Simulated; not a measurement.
# SiGeC (triplet): wB97M-V, B2PLYP, RPA-PBE over vertical spin and charge gaps and displaced geometries, cc-pVDZ

How well do these functionals follow the top wave-function level for SiGeC (triplet) over vertical spin and charge gaps and displaced geometries?

The runs use an electronic-structure code, Gaussian basis; cc-pVDZ, all electrons in the functionals, frozen cores in the correlation of double hybrids and RPA.

Plan: wB97M-V, B2PLYP, RPA-PBE, at charge 0, triplet; charge 0, singlet; charge 0, quintet; charge 1, doublet; charge 1, quartet; displaced geometry v1; displaced geometry v2.

20 further runs of the same task are left out: 9 that didn't finish, 11 set aside as unsound or not needed.

### Step 1. What is computed

The geometry is a PBE0/def2-TZVP stationary point (not a proven minimum). No spin-orbit coupling is included. The filled d shell of Ge may be among the frozen orbitals whatever the setting's name suggests; the logs give the count.

3 atoms, charge 0, spin multiplicity 3.

Atoms are counted from 1 here; the program's logs count them from 0.

Bond lengths: C1–Ge2 1.978 Å, C1–Si3 1.735 Å, Ge2–Si3 2.394 Å. Angles: Ge2–C1–Si3 80.0°, C1–Ge2–Si3 45.6°, C1–Si3–Ge2 54.5°.

No dispersion term is added; wB97M-V holds VV10 nonlocal correlation.

The geometry shown and the zero of energy belong to the point charge 0, triplet. The yardstick, UCCSD(T), and other wave-function levels (R restricted, U unrestricted, valence and pair active spaces) come from earlier runs.

### Step 2. wB97M-V, charge 0, triplet

in.yaml reads:

```yaml
crystal:
  periodic: [false, false, false]
  atoms:
    - {symbol: C, position_ang: [0.000000, -1.189587, -0.766512]}
    - {symbol: Ge, position_ang: [0.000000, 0.073797, 0.755332]}
    - {symbol: Si, position_ang: [0.000000, 0.317856, -1.625785]}
basis:
  gaussian: {orbitals: cc-pVDZ}
magnetization: {spin_polarized: true, initial_magnetization: 2}
hamiltonian: {xc: {name: wB97M-V}}
output: {forces: true, orbitals: {seedname: orbitals}}
```

Started as:

```
dft run in.yaml --threads 1 --pin off --events-out ev --progress --plain --max-ram 2393MiB
```

Standard output, cut to the lines that bear on the results:

```text
Functional definition: wB97M-V
  name "wB97M-V"
  cite "Mardirossian & Head-Gordon, J. Chem. Phys. 144, 214110 (2016) doi:10.1063/1.4952647"
  cite "Becke, J. Chem. Phys. 107, 8554 (1997) doi:10.1063/1.475007"
  cite "Vydrov & Van Voorhis, J. Chem. Phys. 133, 244103 (2010) doi:10.1063/1.3521275"
  # Of w^i u^j: cxij and so on, Table III.
[...]
  gx(w, u) = 1 - cx + cx01*u + cx10*w
  gss(w, u) = css00 + css04*u^4 + css10*w + css20*w^2 + css43*w^4*u^3
  gos(w, u) = cos00 + cos10*w + (cos20 + cos21*u)*w^2 + (cos60 + cos61*u)*w^6
[...]
      + integral(e_c_pw_mod_opposite_spin*gos(b97_w_opposite, b97_u_opposite)) + vv10(b, c)
647 factors; integrals over basis functions are off by at most 8.2e-4 eV
183 factors; integrals over basis functions are off by at most 4.9e-6 eV
[...]
mean field -65423.24508582 eV, -2404.2599114356 hartree, gradient 2.1e-5 eV, S^2 2.014670; 3 other end points of the search recorded, 0 dependent functions left out
[...]
reference -65423.24511648 eV, -2404.2599125624 hartree; 27, 25 occupied and 32, 34 virtual orbitals, 647 factors
Total energy: -65423.24511648 eV, -2404.2599125624 hartree
Atom 0 at     0.000000    -1.189587    -0.766512 Å, force     0.000000    -0.477512     0.235195 eV/Å
Atom 1 at     0.000000     0.073797     0.755332 Å, force    -0.000000     0.008383     0.146713 eV/Å
Atom 2 at     0.000000     0.317856    -1.625785 Å, force    -0.000000     0.469129    -0.381908 eV/Å
Dipole moment:     0.000000     0.346682    -0.044522 e Å
```

Run time: 23 s. Hardware: 1 thread of Arm Neoverse V1, shared host; peak memory 0.26 GiB.

From the report: ⟨S²⟩ of the determinant 2.015 (pure triplet: 2.00).

### Step 3. wB97M-V, charge 0, singlet

in.yaml: that of step 2 with these lines changed.

```diff
@@ -8,4 +8,4 @@
   gaussian: {orbitals: cc-pVDZ}
-magnetization: {spin_polarized: true, initial_magnetization: 2}
+magnetization: {spin_polarized: true, initial_magnetization: 0}
 hamiltonian: {xc: {name: wB97M-V}}
-output: {forces: true, orbitals: {seedname: orbitals}}
+output: {orbitals: {seedname: orbitals}}
```

Same command.

Standard output, cut to the lines that bear on the results:

```text
Functional definition: wB97M-V
  name "wB97M-V"
  cite "Mardirossian & Head-Gordon, J. Chem. Phys. 144, 214110 (2016) doi:10.1063/1.4952647"
  cite "Becke, J. Chem. Phys. 107, 8554 (1997) doi:10.1063/1.475007"
  cite "Vydrov & Van Voorhis, J. Chem. Phys. 133, 244103 (2010) doi:10.1063/1.3521275"
  # Of w^i u^j: cxij and so on, Table III.
[...]
  gx(w, u) = 1 - cx + cx01*u + cx10*w
  gss(w, u) = css00 + css04*u^4 + css10*w + css20*w^2 + css43*w^4*u^3
  gos(w, u) = cos00 + cos10*w + (cos20 + cos21*u)*w^2 + (cos60 + cos61*u)*w^6
[...]
      + integral(e_c_pw_mod_opposite_spin*gos(b97_w_opposite, b97_u_opposite)) + vv10(b, c)
647 factors; integrals over basis functions are off by at most 8.2e-4 eV
183 factors; integrals over basis functions are off by at most 4.9e-6 eV
[...]
mean field -65424.32383872 eV, -2404.2995548734 hartree, gradient 1.1e-5 eV, S^2 0.000000; 3 other end points of the search recorded, 0 dependent functions left out
reference -65424.32386968 eV, -2404.2995560111 hartree; 26, 26 occupied and 33, 33 virtual orbitals, 647 factors
Total energy: -65424.32386968 eV, -2404.2995560111 hartree
```

Run time: 17 s. Hardware: 1 thread of Arm Neoverse V1, shared host; peak memory 0.26 GiB.

From the report: ⟨S²⟩ of the determinant 0.000 (pure singlet: 0.00).

From charge 0, triplet: -104.1 kJ/mol.

### Step 4. wB97M-V, charge 0, quintet

in.yaml: that of step 3 with these lines changed.

```diff
@@ -8,3 +8,3 @@
   gaussian: {orbitals: cc-pVDZ}
-magnetization: {spin_polarized: true, initial_magnetization: 0}
+magnetization: {spin_polarized: true, initial_magnetization: 4}
 hamiltonian: {xc: {name: wB97M-V}}
```

Launched as before.

Standard output, cut to the lines that bear on the results:

```text
Functional definition: wB97M-V
  name "wB97M-V"
  cite "Mardirossian & Head-Gordon, J. Chem. Phys. 144, 214110 (2016) doi:10.1063/1.4952647"
  cite "Becke, J. Chem. Phys. 107, 8554 (1997) doi:10.1063/1.475007"
  cite "Vydrov & Van Voorhis, J. Chem. Phys. 133, 244103 (2010) doi:10.1063/1.3521275"
  # Of w^i u^j: cxij and so on, Table III.
[...]
  gx(w, u) = 1 - cx + cx01*u + cx10*w
  gss(w, u) = css00 + css04*u^4 + css10*w + css20*w^2 + css43*w^4*u^3
  gos(w, u) = cos00 + cos10*w + (cos20 + cos21*u)*w^2 + (cos60 + cos61*u)*w^6
[...]
      + integral(e_c_pw_mod_opposite_spin*gos(b97_w_opposite, b97_u_opposite)) + vv10(b, c)
647 factors; integrals over basis functions are off by at most 8.2e-4 eV
183 factors; integrals over basis functions are off by at most 4.9e-6 eV
[...]
mean field -65420.57930260 eV, -2404.1619457093 hartree, gradient 1.1e-5 eV, S^2 6.027281; 4 other end points of the search recorded, 0 dependent functions left out
reference -65420.57933230 eV, -2404.1619468008 hartree; 28, 24 occupied and 31, 35 virtual orbitals, 647 factors
Total energy: -65420.57933230 eV, -2404.1619468008 hartree
```

It took 25 s on 1 thread of Arm Neoverse V1, shared host; peak memory 0.27 GiB.

From the report: ⟨S²⟩ of the determinant 6.027 (pure quintet: 6.00).

From charge 0, triplet: +257.2 kJ/mol.

### Step 5. wB97M-V, charge 1, doublet

in.yaml: that of step 4 with these lines changed.

```diff
@@ -8,4 +8,5 @@
   gaussian: {orbitals: cc-pVDZ}
-magnetization: {spin_polarized: true, initial_magnetization: 4}
+total_charge: 1
+magnetization: {spin_polarized: true, initial_magnetization: 1}
 hamiltonian: {xc: {name: wB97M-V}}
-output: {orbitals: {seedname: orbitals}}
+output: {forces: true, orbitals: {seedname: orbitals}}
```

Launched as before.

Standard output, cut to the lines that bear on the results:

```text
Functional definition: wB97M-V
  name "wB97M-V"
  cite "Mardirossian & Head-Gordon, J. Chem. Phys. 144, 214110 (2016) doi:10.1063/1.4952647"
  cite "Becke, J. Chem. Phys. 107, 8554 (1997) doi:10.1063/1.475007"
  cite "Vydrov & Van Voorhis, J. Chem. Phys. 133, 244103 (2010) doi:10.1063/1.3521275"
  # Of w^i u^j: cxij and so on, Table III.
[...]
  gx(w, u) = 1 - cx + cx01*u + cx10*w
  gss(w, u) = css00 + css04*u^4 + css10*w + css20*w^2 + css43*w^4*u^3
  gos(w, u) = cos00 + cos10*w + (cos20 + cos21*u)*w^2 + (cos60 + cos61*u)*w^6
[...]
      + integral(e_c_pw_mod_opposite_spin*gos(b97_w_opposite, b97_u_opposite)) + vv10(b, c)
647 factors; integrals over basis functions are off by at most 8.2e-4 eV
183 factors; integrals over basis functions are off by at most 4.9e-6 eV
[...]
mean field -65415.70039976 eV, -2403.9826493367 hartree, gradient 2.4e-5 eV, S^2 0.806348; 3 other end points of the search recorded, 0 dependent functions left out
[...]
reference -65415.70043234 eV, -2403.9826505342 hartree; 26, 25 occupied and 33, 34 virtual orbitals, 647 factors
Total energy: -65415.70043234 eV, -2403.9826505342 hartree
Atom 0 at     0.000000    -1.189587    -0.766512 Å, force     0.000000     1.963022     0.437561 eV/Å
Atom 1 at     0.000000     0.073797     0.755332 Å, force    -0.000000    -1.106955     1.185865 eV/Å
Atom 2 at     0.000000     0.317856    -1.625785 Å, force    -0.000000    -0.856067    -1.623426 eV/Å
Dipole moment:     0.000000     0.360328    -0.402879 e Å
```

Run time: 22 s. Hardware: 1 thread of Arm Neoverse V1, shared host; peak memory 0.26 GiB.

From the report: ⟨S²⟩ of the determinant 0.806 (pure doublet: 0.75).

From charge 0, triplet: +728.0 kJ/mol.

### Step 6. wB97M-V, charge 1, quartet

in.yaml: that of step 5 with these lines changed.

```diff
@@ -9,4 +9,4 @@
 total_charge: 1
-magnetization: {spin_polarized: true, initial_magnetization: 1}
+magnetization: {spin_polarized: true, initial_magnetization: 3}
 hamiltonian: {xc: {name: wB97M-V}}
-output: {forces: true, orbitals: {seedname: orbitals}}
+output: {orbitals: {seedname: orbitals}}
```

Launched as before.

Standard output, cut to the lines that bear on the results:

```text
Functional definition: wB97M-V
  name "wB97M-V"
  cite "Mardirossian & Head-Gordon, J. Chem. Phys. 144, 214110 (2016) doi:10.1063/1.4952647"
  cite "Becke, J. Chem. Phys. 107, 8554 (1997) doi:10.1063/1.475007"
  cite "Vydrov & Van Voorhis, J. Chem. Phys. 133, 244103 (2010) doi:10.1063/1.3521275"
  # Of w^i u^j: cxij and so on, Table III.
[...]
  gx(w, u) = 1 - cx + cx01*u + cx10*w
  gss(w, u) = css00 + css04*u^4 + css10*w + css20*w^2 + css43*w^4*u^3
  gos(w, u) = cos00 + cos10*w + (cos20 + cos21*u)*w^2 + (cos60 + cos61*u)*w^6
[...]
      + integral(e_c_pw_mod_opposite_spin*gos(b97_w_opposite, b97_u_opposite)) + vv10(b, c)
647 factors; integrals over basis functions are off by at most 8.2e-4 eV
183 factors; integrals over basis functions are off by at most 4.9e-6 eV
[...]
mean field -65414.38568871 eV, -2403.9343345970 hartree, gradient 1.7e-5 eV, S^2 3.773594; 2 other end points of the search recorded, 0 dependent functions left out
reference -65414.38572082 eV, -2403.9343357769 hartree; 27, 24 occupied and 32, 35 virtual orbitals, 647 factors
Total energy: -65414.38572082 eV, -2403.9343357769 hartree
```

It took 16 s on 1 thread of Arm Neoverse V1, shared host; peak memory 0.26 GiB.

From the report: ⟨S²⟩ of the determinant 3.774 (pure quartet: 3.75).

From charge 0, triplet: +854.8 kJ/mol.

### Step 7. wB97M-V, displaced geometry v1

in.yaml reads:

```yaml
crystal:
  periodic: [false, false, false]
  atoms:
    - {symbol: C, position_ang: [-0.011205, -1.189940, -0.745931]}
    - {symbol: Ge, position_ang: [-0.012038, 0.057302, 0.764760]}
    - {symbol: Si, position_ang: [0.035926, 0.360671, -1.658970]}
basis:
  gaussian: {orbitals: cc-pVDZ}
magnetization: {spin_polarized: true, initial_magnetization: 2}
hamiltonian: {xc: {name: wB97M-V}}
output: {orbitals: {seedname: orbitals}}
```

Launched as before.

Standard output, cut to the lines that bear on the results:

```text
Functional definition: wB97M-V
  name "wB97M-V"
  cite "Mardirossian & Head-Gordon, J. Chem. Phys. 144, 214110 (2016) doi:10.1063/1.4952647"
  cite "Becke, J. Chem. Phys. 107, 8554 (1997) doi:10.1063/1.475007"
  cite "Vydrov & Van Voorhis, J. Chem. Phys. 133, 244103 (2010) doi:10.1063/1.3521275"
  # Of w^i u^j: cxij and so on, Table III.
[...]
  gx(w, u) = 1 - cx + cx01*u + cx10*w
  gss(w, u) = css00 + css04*u^4 + css10*w + css20*w^2 + css43*w^4*u^3
  gos(w, u) = cos00 + cos10*w + (cos20 + cos21*u)*w^2 + (cos60 + cos61*u)*w^6
[...]
      + integral(e_c_pw_mod_opposite_spin*gos(b97_w_opposite, b97_u_opposite)) + vv10(b, c)
647 factors; integrals over basis functions are off by at most 8.4e-4 eV
183 factors; integrals over basis functions are off by at most 3.6e-6 eV
[...]
mean field -65423.22420962 eV, -2404.2591442494 hartree, gradient 1.7e-5 eV, S^2 2.015475; 3 other end points of the search recorded, 0 dependent functions left out
reference -65423.22424032 eV, -2404.2591453776 hartree; 27, 25 occupied and 32, 34 virtual orbitals, 647 factors
Total energy: -65423.22424032 eV, -2404.2591453776 hartree
```

Run time: 24 s. Hardware: 1 thread of Arm Neoverse V1, shared host; peak memory 0.26 GiB.

From the report: ⟨S²⟩ of the determinant 2.015 (pure triplet: 2.00).

From charge 0, triplet: +2.0 kJ/mol.

### Step 8. wB97M-V, displaced geometry v2

in.yaml reads:

```yaml
crystal:
  periodic: [false, false, false]
  atoms:
    - {symbol: C, position_ang: [0.128221, -1.188991, -0.774833]}
    - {symbol: Ge, position_ang: [-0.036653, 0.082767, 0.758605]}
    - {symbol: Si, position_ang: [0.039967, 0.294402, -1.630692]}
basis:
  gaussian: {orbitals: cc-pVDZ}
magnetization: {spin_polarized: true, initial_magnetization: 2}
hamiltonian: {xc: {name: wB97M-V}}
output: {orbitals: {seedname: orbitals}}
```

Same command.

Standard output, cut to the lines that bear on the results:

```text
Functional definition: wB97M-V
  name "wB97M-V"
  cite "Mardirossian & Head-Gordon, J. Chem. Phys. 144, 214110 (2016) doi:10.1063/1.4952647"
  cite "Becke, J. Chem. Phys. 107, 8554 (1997) doi:10.1063/1.475007"
  cite "Vydrov & Van Voorhis, J. Chem. Phys. 133, 244103 (2010) doi:10.1063/1.3521275"
  # Of w^i u^j: cxij and so on, Table III.
[...]
  gx(w, u) = 1 - cx + cx01*u + cx10*w
  gss(w, u) = css00 + css04*u^4 + css10*w + css20*w^2 + css43*w^4*u^3
  gos(w, u) = cos00 + cos10*w + (cos20 + cos21*u)*w^2 + (cos60 + cos61*u)*w^6
[...]
      + integral(e_c_pw_mod_opposite_spin*gos(b97_w_opposite, b97_u_opposite)) + vv10(b, c)
647 factors; integrals over basis functions are off by at most 8.2e-4 eV
183 factors; integrals over basis functions are off by at most 3.3e-6 eV
[...]
mean field -65423.22855409 eV, -2404.2593039058 hartree, gradient 1.9e-5 eV, S^2 2.014895; 3 other end points of the search recorded, 0 dependent functions left out
reference -65423.22858479 eV, -2404.2593050341 hartree; 27, 25 occupied and 32, 34 virtual orbitals, 647 factors
Total energy: -65423.22858479 eV, -2404.2593050341 hartree
```

Run time: 22 s. Hardware: 1 thread of Arm Neoverse V1, shared host; peak memory 0.26 GiB.

From the report: ⟨S²⟩ of the determinant 2.015 (pure triplet: 2.00).

From charge 0, triplet: +1.6 kJ/mol.

### Step 9. B2PLYP, charge 0, triplet

in.yaml reads:

```yaml
crystal:
  periodic: [false, false, false]
  atoms:
    - {symbol: C, position_ang: [0.000000, -1.189587, -0.766512]}
    - {symbol: Ge, position_ang: [0.000000, 0.073797, 0.755332]}
    - {symbol: Si, position_ang: [0.000000, 0.317856, -1.625785]}
basis:
  gaussian: {orbitals: cc-pVDZ}
magnetization: {spin_polarized: true, initial_magnetization: 2}
hamiltonian: {xc: {name: B2PLYP}}
correlation: {electrons: outside_noble_gas}
```

Launched as before.

Standard output, cut to the lines that bear on the results:

```text
Functional definition: B2PLYP
  name "B2PLYP"
  cite "Grimme, J. Chem. Phys. 124, 034108 (2006) doi:10.1063/1.2148954"
  cite "Becke, Phys. Rev. A 38, 3098 (1988) doi:10.1103/PhysRevA.38.3098"
  cite "Lee, Yang & Parr, Phys. Rev. B 37, 785 (1988) doi:10.1103/PhysRevB.37.785"
[...]
647 factors; integrals over basis functions are off by at most 8.2e-4 eV
[...]
mean field -65408.81276833 eV, -2403.7295335504 hartree, gradient 5.4e-6 eV, S^2 2.030349; 4 other end points of the search recorded, 0 dependent functions left out
20 core orbitals not correlated: weight in the atoms' cores, before any rotation towards them, 0.999 or more for the frozen orbitals, at most 0.001 for the correlated occupied ones
reference -65408.81288830 eV, -2403.7295379592 hartree; 7, 5 occupied and 32, 34 virtual orbitals, 647 factors
second order -9.55185526 eV of doubles, -0.00000000 eV of singles
Total energy: -65411.39188922 eV, -2403.8243144949 hartree
```

Wall time 8 s (1 thread of Arm Neoverse V1, shared host).

From the report: ⟨S²⟩ of the determinant 2.030 (pure triplet: 2.00).

### Step 10. B2PLYP, charge 0, singlet

in.yaml: that of step 9 with these lines changed.

```diff
@@ -8,3 +8,3 @@
   gaussian: {orbitals: cc-pVDZ}
-magnetization: {spin_polarized: true, initial_magnetization: 2}
+magnetization: {spin_polarized: true, initial_magnetization: 0}
 hamiltonian: {xc: {name: B2PLYP}}
```

Launched as before.

Standard output, cut to the lines that bear on the results:

```text
Functional definition: B2PLYP
  name "B2PLYP"
  cite "Grimme, J. Chem. Phys. 124, 034108 (2006) doi:10.1063/1.2148954"
  cite "Becke, Phys. Rev. A 38, 3098 (1988) doi:10.1103/PhysRevA.38.3098"
  cite "Lee, Yang & Parr, Phys. Rev. B 37, 785 (1988) doi:10.1103/PhysRevB.37.785"
[...]
647 factors; integrals over basis functions are off by at most 8.2e-4 eV
[...]
mean field -65409.57445058 eV, -2403.7575248568 hartree, gradient 3.4e-6 eV, S^2 0.368841; 10 other end points of the search recorded, 0 dependent functions left out
20 core orbitals not correlated: weight in the atoms' cores, before any rotation towards them, 0.999 or more for the frozen orbitals, at most 0.001 for the correlated occupied ones
reference -65409.57457091 eV, -2403.7575292790 hartree; 6, 6 occupied and 33, 33 virtual orbitals, 647 factors
second order -10.12919539 eV of doubles, -0.00000000 eV of singles
Total energy: -65412.30945367 eV, -2403.8580343665 hartree
```

It took 18 s on 1 thread of Arm Neoverse V1, shared host.

From the report: ⟨S²⟩ of the determinant 0.369 (pure singlet: 0.00).

From charge 0, triplet: -88.5 kJ/mol.

### Step 11. B2PLYP, charge 0, quintet

in.yaml: that of step 10 with these lines changed.

```diff
@@ -8,3 +8,3 @@
   gaussian: {orbitals: cc-pVDZ}
-magnetization: {spin_polarized: true, initial_magnetization: 0}
+magnetization: {spin_polarized: true, initial_magnetization: 4}
 hamiltonian: {xc: {name: B2PLYP}}
```

Same command.

Standard output, cut to the lines that bear on the results:

```text
Functional definition: B2PLYP
  name "B2PLYP"
  cite "Grimme, J. Chem. Phys. 124, 034108 (2006) doi:10.1063/1.2148954"
  cite "Becke, Phys. Rev. A 38, 3098 (1988) doi:10.1103/PhysRevA.38.3098"
  cite "Lee, Yang & Parr, Phys. Rev. B 37, 785 (1988) doi:10.1103/PhysRevB.37.785"
[...]
647 factors; integrals over basis functions are off by at most 8.2e-4 eV
[...]
mean field -65406.40063302 eV, -2403.6408892129 hartree, gradient 7.1e-6 eV, S^2 6.094958; 6 other end points of the search recorded, 0 dependent functions left out
20 core orbitals not correlated: weight in the atoms' cores, before any rotation towards them, 0.998 or more for the frozen orbitals, at most 0.001 for the correlated occupied ones
reference -65406.40075383 eV, -2403.6408936526 hartree; 8, 4 occupied and 31, 35 virtual orbitals, 647 factors
second order -8.42543459 eV of doubles, -0.00000000 eV of singles
Total energy: -65408.67562117 eV, -2403.7244934854 hartree
```

Run time: 9 s. Hardware: 1 thread of Arm Neoverse V1, shared host.

From the report: ⟨S²⟩ of the determinant 6.095 (pure quintet: 6.00).

From charge 0, triplet: +262.1 kJ/mol.

### Step 12. B2PLYP, charge 1, doublet

in.yaml: that of step 11 with these lines changed.

```diff
@@ -8,3 +8,4 @@
   gaussian: {orbitals: cc-pVDZ}
-magnetization: {spin_polarized: true, initial_magnetization: 4}
+total_charge: 1
+magnetization: {spin_polarized: true, initial_magnetization: 1}
 hamiltonian: {xc: {name: B2PLYP}}
```

Launched as before.

Standard output, cut to the lines that bear on the results:

```text
Functional definition: B2PLYP
  name "B2PLYP"
  cite "Grimme, J. Chem. Phys. 124, 034108 (2006) doi:10.1063/1.2148954"
  cite "Becke, Phys. Rev. A 38, 3098 (1988) doi:10.1103/PhysRevA.38.3098"
  cite "Lee, Yang & Parr, Phys. Rev. B 37, 785 (1988) doi:10.1103/PhysRevB.37.785"
[...]
647 factors; integrals over basis functions are off by at most 8.2e-4 eV
[...]
mean field -65401.35601956 eV, -2403.4555030877 hartree, gradient 5.0e-6 eV, S^2 1.062285; 9 other end points of the search recorded, 0 dependent functions left out
20 core orbitals not correlated: weight in the atoms' cores, before any rotation towards them, 0.999 or more for the frozen orbitals, at most 0.001 for the correlated occupied ones
reference -65401.35613956 eV, -2403.4555074975 hartree; 6, 5 occupied and 33, 34 virtual orbitals, 647 factors
second order -9.13281090 eV of doubles, -0.00000000 eV of singles
Total energy: -65403.82199851 eV, -2403.5461261423 hartree
```

It took 19 s on 1 thread of Arm Neoverse V1, shared host.

From the report: ⟨S²⟩ of the determinant 1.062 (pure doublet: 0.75).

From charge 0, triplet: +730.4 kJ/mol.

### Step 13. B2PLYP, charge 1, quartet

in.yaml: that of step 12 with these lines changed.

```diff
@@ -9,3 +9,3 @@
 total_charge: 1
-magnetization: {spin_polarized: true, initial_magnetization: 1}
+magnetization: {spin_polarized: true, initial_magnetization: 3}
 hamiltonian: {xc: {name: B2PLYP}}
```

The command is unchanged.

Standard output, cut to the lines that bear on the results:

```text
Functional definition: B2PLYP
  name "B2PLYP"
  cite "Grimme, J. Chem. Phys. 124, 034108 (2006) doi:10.1063/1.2148954"
  cite "Becke, Phys. Rev. A 38, 3098 (1988) doi:10.1103/PhysRevA.38.3098"
  cite "Lee, Yang & Parr, Phys. Rev. B 37, 785 (1988) doi:10.1103/PhysRevB.37.785"
[...]
647 factors; integrals over basis functions are off by at most 8.2e-4 eV
[...]
mean field -65400.34349353 eV, -2403.4182934424 hartree, gradient 3.2e-6 eV, S^2 3.787236; 6 other end points of the search recorded, 0 dependent functions left out
20 core orbitals not correlated: weight in the atoms' cores, before any rotation towards them, 0.999 or more for the frozen orbitals, at most 0.001 for the correlated occupied ones
reference -65400.34361278 eV, -2403.4182978247 hartree; 7, 4 occupied and 32, 35 virtual orbitals, 647 factors
second order -8.35913902 eV of doubles, -0.00000000 eV of singles
Total energy: -65402.60058032 eV, -2403.5012398518 hartree
```

It took 12 s on 1 thread of Arm Neoverse V1, shared host.

From the report: ⟨S²⟩ of the determinant 3.787 (pure quartet: 3.75).

From charge 0, triplet: +848.2 kJ/mol.

[end of part 1 of 2]
